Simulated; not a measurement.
# C₂H₇BS₂: a spread of methods and bases, part 2 of 2

Gaussian basis; the settings change from run to run. The steps go on from the part before.

## Step 8: B2GP-PLYP/def2-TZVP

Options: relativity set to scalar.

Contents of in.yaml:

```yaml
crystal:
  periodic: [false, false, false]
  atoms:
    - {symbol: C, position_ang: [0.353206, 1.722546, 0.139165]}
    - {symbol: C, position_ang: [0.841297, 0.284631, 0.273287]}
    - {symbol: B, position_ang: [-0.199886, -0.849325, -0.048521]}
    - {symbol: S, position_ang: [0.153937, -2.485736, 0.615008]}
    - {symbol: S, position_ang: [-1.626520, -0.436895, -1.064145]}
    - {symbol: H, position_ang: [-0.468105, 1.929579, 0.829092]}
    - {symbol: H, position_ang: [1.153163, 2.435186, 0.351581]}
    - {symbol: H, position_ang: [-0.009519, 1.930129, -0.870923]}
    - {symbol: H, position_ang: [1.260398, 0.118123, 1.272148]}
    - {symbol: H, position_ang: [1.684943, 0.118016, -0.411866]}
    - {symbol: H, position_ang: [-0.870671, -3.170667, 0.082628]}
    - {symbol: H, position_ang: [-2.195243, -1.650886, -1.133353]}
basis:
  gaussian: {orbitals: def2-TZVP}
hamiltonian: {xc: {name: B2GP-PLYP}, pseudopotentials: {relativity: scalar}}
output: {forces: true}
```

Run with:

```
$ dft run in.yaml --threads 4 --pin off --events-out ev --progress --plain --max-ram 10444MiB
```

The program printed:

```text
Functional definition: B2GP-PLYP
  name "B2GP-PLYP"
  cite "Karton, Tarnopolsky, Lamère, Schatz & Martin, J. Phys. Chem. A 112, 12868 (2008) doi:10.1021/jp801805p"
  cite "Becke, Phys. Rev. A 38, 3098 (1988) doi:10.1103/PhysRevA.38.3098"
  cite "Lee, Yang & Parr, Phys. Rev. B 37, 785 (1988) doi:10.1103/PhysRevB.37.785"
  parameter a = 0.65
  parameter c = 0.36
  exchange = (1 - a)*b88_x + a*exact_x
  correlation = (1 - c)*lyp_c + c*(mp2_os + mp2_ss)
1384 factors; integrals over basis functions are off by at most 1.1e-3 eV
mean field evaluation 1: about -24565.7357 eV, gradient 4.2e1 eV
mean field evaluation 2: about -24565.9113 eV, gradient 4.2e1 eV
mean field evaluation 4: about -24570.3814 eV, gradient 3.6e0 eV
mean field evaluation 8: about -24570.4248 eV, gradient 3.3e-1 eV
mean field evaluation 16: about -24570.4252 eV, gradient 1.2e-4 eV
mean field -24570.42520551 eV, -902.9464718703 hartree, gradient 7.5e-6 eV, S^2 0.000000; 0 other end points of the search recorded, 0 dependent functions left out
13 core orbitals not correlated: weight in the atoms' cores, before any rotation towards them, 1.000 or more for the frozen orbitals, at most 0.000 for the correlated occupied ones
reference -24570.42533784 eV, -902.9464767333 hartree; 15, 15 occupied and 181, 181 virtual orbitals, 1384 factors
second order -24.76581708 eV of doubles, -0.00000000 eV of singles
the calculation of the forces begins
Total energy: -24579.34103199 eV, -903.2741224500 hartree
Relativity: scalar
Atom 0 at     0.353206     1.722546     0.139165 Å, force    -0.069857     0.218886    -0.023181 eV/Å
Atom 1 at     0.841297     0.284631     0.273287 Å, force     0.194438    -0.117604     0.042398 eV/Å
Atom 2 at    -0.199886    -0.849325    -0.048521 Å, force    -0.023753    -0.009192    -0.000856 eV/Å
Atom 3 at     0.153937    -2.485736     0.615008 Å, force    -0.115532    -0.115300    -0.049843 eV/Å
Atom 4 at    -1.626520    -0.436895    -1.064145 Å, force    -0.099631    -0.145698    -0.032722 eV/Å
Atom 5 at    -0.468105     1.929579     0.829092 Å, force     0.086643    -0.019199    -0.067355 eV/Å
Atom 6 at     1.153163     2.435186     0.351581 Å, force    -0.082392    -0.073754    -0.019285 eV/Å
Atom 7 at    -0.009519     1.930129    -0.870923 Å, force     0.044588    -0.022123     0.110081 eV/Å
Atom 8 at     1.260398     0.118123     1.272148 Å, force    -0.046757     0.026890    -0.090610 eV/Å
Atom 9 at     1.684943     0.118016    -0.411866 Å, force    -0.080583     0.028918     0.058460 eV/Å
Atom 10 at    -0.870671    -3.170667     0.082628 Å, force     0.128494     0.078916     0.067411 eV/Å
Atom 11 at    -2.195243    -1.650886    -1.133353 Å, force     0.064344     0.149262     0.005502 eV/Å
Dipole moment:    -0.076878    -0.091367    -0.046277 e Å
```

Wall time 12 s (4 threads of Arm Neoverse V1, shared host); peak memory 0.7 GiB.

Largest force 0.231 eV/Å, dipole 0.62 D.

## Step 9: PBE0-DH/6-31G

Set apart from the defaults: density fitting with cc-pVTZ-jkfit.

Changes to in.yaml since step 8:

```diff
@@ -16,4 +16,4 @@
 basis:
-  gaussian: {orbitals: def2-TZVP}
-hamiltonian: {xc: {name: B2GP-PLYP}, pseudopotentials: {relativity: scalar}}
+  gaussian: {orbitals: 6-31G, fitting: {mean_field: cc-pVTZ-jkfit}}
+hamiltonian: {xc: {name: PBE0-DH}}
 output: {forces: true}
```

The command is unchanged.

The program printed:

```text
Functional definition: PBE0-DH
  name "PBE0-DH"
  cite "Brémond & Adamo, J. Chem. Phys. 135, 024106 (2011) doi:10.1063/1.3604569"
  cite "Perdew, Burke & Ernzerhof, Phys. Rev. Lett. 77, 3865 (1996) doi:10.1103/PhysRevLett.77.3865"
  parameter a = 1/2
  parameter c = 1/8
  exchange = (1 - a)*pbe_x + a*exact_x
  correlation = (1 - c)*pbe_c + c*(mp2_os + mp2_ss)
689 factors; integrals over basis functions are off by at most 2.0e-3 eV
mean field evaluation 1: about -24515.4041 eV, gradient 3.3e1 eV
mean field evaluation 2: about -24515.4023 eV, gradient 3.3e1 eV
mean field evaluation 4: about -24518.2939 eV, gradient 1.8e0 eV
mean field evaluation 8: about -24518.3035 eV, gradient 3.4e-2 eV
mean field evaluation 16: about -24518.3036 eV, gradient 6.1e-6 eV
mean field -24518.30355311 eV, -901.0310364737 hartree, gradient 6.1e-6 eV, S^2 0.000000; 0 other end points of the search recorded, 0 dependent functions left out
13 core orbitals not correlated: weight in the atoms' cores, before any rotation towards them, 1.000 or more for the frozen orbitals, at most 0.000 for the correlated occupied ones
reference -24518.30356853 eV, -901.0310370405 hartree; 15, 15 occupied and 39, 39 virtual orbitals, 689 factors
second order -11.97460224 eV of doubles, -0.00000000 eV of singles
the calculation of the forces begins
Total energy: -24519.80039381 eV, -901.0860443549 hartree
Atom 0 at     0.353206     1.722546     0.139165 Å, force    -0.099824     0.193105    -0.035366 eV/Å
Atom 1 at     0.841297     0.284631     0.273287 Å, force     0.053869    -0.223232    -0.016054 eV/Å
Atom 2 at    -0.199886    -0.849325    -0.048521 Å, force     0.659427     0.812205     0.264587 eV/Å
Atom 3 at     0.153937    -2.485736     0.615008 Å, force     0.521822    -0.362191     0.443597 eV/Å
Atom 4 at    -1.626520    -0.436895    -1.064145 Å, force    -0.316052     0.602112    -0.354896 eV/Å
Atom 5 at    -0.468105     1.929579     0.829092 Å, force     0.021207    -0.009673    -0.010144 eV/Å
Atom 6 at     1.153163     2.435186     0.351581 Å, force    -0.000869    -0.029175     0.007687 eV/Å
Atom 7 at    -0.009519     1.930129    -0.870923 Å, force     0.014581    -0.006555     0.024547 eV/Å
Atom 8 at     1.260398     0.118123     1.272148 Å, force    -0.025001     0.010345     0.013861 eV/Å
Atom 9 at     1.684943     0.118016    -0.411866 Å, force     0.026679     0.022453    -0.020437 eV/Å
Atom 10 at    -0.870671    -3.170667     0.082628 Å, force    -0.459145    -0.466954    -0.196490 eV/Å
Atom 11 at    -2.195243    -1.650886    -1.133353 Å, force    -0.396694    -0.542440    -0.120891 eV/Å
Dipole moment:    -0.107251    -0.129832    -0.068108 e Å
```

Run time: 2.1 s. Hardware: 4 threads of Arm Neoverse V1, shared host; peak memory 0.51 GiB.

Largest force 1.079 eV/Å, dipole 0.87 D.

## Step 10: revPBE0/def2-TZVPP

This run has relativity set to none.

Changes to in.yaml since step 9:

```diff
@@ -16,4 +16,4 @@
 basis:
-  gaussian: {orbitals: 6-31G, fitting: {mean_field: cc-pVTZ-jkfit}}
-hamiltonian: {xc: {name: PBE0-DH}}
+  gaussian: {orbitals: def2-TZVPP}
+hamiltonian: {xc: {name: revPBE0}, pseudopotentials: {relativity: none}}
 output: {forces: true}
```

Launched as before.

The program printed:

```text
Functional definition: revPBE0
  name "revPBE0"
  cite "Zhang & Yang, Phys. Rev. Lett. 80, 890 (1998) doi:10.1103/PhysRevLett.80.890"
  cite "Adamo & Barone, J. Chem. Phys. 110, 6158 (1999) doi:10.1063/1.478522"
  cite "Perdew, Burke & Ernzerhof, Phys. Rev. Lett. 77, 3865 (1996) doi:10.1103/PhysRevLett.77.3865"
  parameter a = 0.25
  parameter kappa = 1.245
  parameter beta = 0.06672455060314922
  exchange = (1 - a)*pbe_x(kappa = kappa, mu = beta*pi^2/3) + a*exact_x
  correlation = pbe_c(beta = beta)
1572 factors; their error is unknown
mean field evaluation 1: about -24526.4180 eV, gradient 5.7e1 eV
mean field evaluation 2: about -24520.7066 eV, gradient 7.2e1 eV
mean field evaluation 4: about -24534.3583 eV, gradient 4.0e0 eV
mean field evaluation 8: about -24534.3955 eV, gradient 4.6e-2 eV
mean field evaluation 16: about -24534.4031 eV, gradient 6.3e-5 eV
mean field -24534.40311658 eV, -901.6226845184 hartree, gradient 2.0e-5 eV, S^2 0.000000; 0 other end points of the search recorded, 0 dependent functions left out
the calculation of the forces begins
reference -24534.40315649 eV, -901.6226859853 hartree; 28, 28 occupied and 247, 247 virtual orbitals, 1572 factors
Total energy: -24534.40315649 eV, -901.6226859853 hartree
Atom 0 at     0.353206     1.722546     0.139165 Å, force    -0.027290     0.156511    -0.007900 eV/Å
Atom 1 at     0.841297     0.284631     0.273287 Å, force     0.139005    -0.019749     0.039948 eV/Å
Atom 2 at    -0.199886    -0.849325    -0.048521 Å, force    -0.004841    -0.011284     0.000413 eV/Å
Atom 3 at     0.153937    -2.485736     0.615008 Å, force     0.005645    -0.164467     0.045568 eV/Å
Atom 4 at    -1.626520    -0.436895    -1.064145 Å, force    -0.150389    -0.022023    -0.097019 eV/Å
Atom 5 at    -0.468105     1.929579     0.829092 Å, force     0.006614     0.013923    -0.000237 eV/Å
Atom 6 at     1.153163     2.435186     0.351581 Å, force     0.000444     0.009593     0.002041 eV/Å
Atom 7 at    -0.009519     1.930129    -0.870923 Å, force     0.009227     0.014042     0.012272 eV/Å
Atom 8 at     1.260398     0.118123     1.272148 Å, force     0.005414     0.007290    -0.004373 eV/Å
Atom 9 at     1.684943     0.118016    -0.411866 Å, force     0.005636     0.004548     0.005009 eV/Å
Atom 10 at    -0.870671    -3.170667     0.082628 Å, force     0.017002    -0.006881     0.013137 eV/Å
Atom 11 at    -2.195243    -1.650886    -1.133353 Å, force    -0.006468     0.018498    -0.008859 eV/Å
Dipole moment:    -0.065987    -0.078890    -0.043068 e Å
```

Wall time 5.5 s (4 threads of Arm Neoverse V1, shared host); peak memory 0.88 GiB.

Largest force 0.180 eV/Å, dipole 0.54 D.

## Step 11: The runs in one table

```csv
level,charge,multiplicity,geometry,functions,energy (eV),time
B97/def2-TZVP,0,1,"shaken, point charge",209,-24531.356,7.5 s
PBEsol/STO-3G,0,1,relaxed,40,-24247.601,0.55 s
PBE/ANO-RCC-VTZP,0,1,shaken,256,-24575.524,8 s
B2PLYP/aug-cc-pVDZ,0,1,relaxed,186,-24579.988,1.9 s
B3LYP5/aug-cc-pVDZ,0,1,scaled,186,-24532.311,5.5 s
B97M-V/def2-SVPD,0,1,shaken,170,-24522.486,9 s
B2GP-PLYP/def2-TZVP,0,1,relaxed,209,-24579.341,12 s
PBE0-DH/6-31G,0,1,relaxed,67,-24519.800,2.1 s
revPBE0/def2-TZVPP,0,1,relaxed,275,-24534.403,5.5 s
```

## Step 12: What came out

This closing draws on all 2 parts.

```
                                         quantity                      value
                                             runs                          9
                                         quickest      PBEsol/STO-3G, 0.55 s
                                          slowest  B2GP-PLYP/def2-TZVP, 12 s
spread of total energies, same state and geometry                   332.4 eV
                  dipole, same state and geometry             0.54 to 0.87 D
```

**Reading.** B2GP-PLYP/def2-TZVP took 21 times as long as PBEsol/STO-3G. The jobs differ in tasks and options as well as level. The totals spread over 332 eV; they can't be compared across methods or bases. Some of these runs are scalar-relativistic and others not, which shifts the totals of all-electron atoms past neon by eV; core potentials, where a basis has them, take the core out of the total altogether. At the PBE0-D4/def2-TZVP geometry and in the same state, runs without warnings or point charges leave forces up to 1.08 eV/Å (PBE0-DH/6-31G), against 18.6 eV/Å where the atoms were moved. At that geometry and state the dipole changes by 63 % between the lowest and highest value.
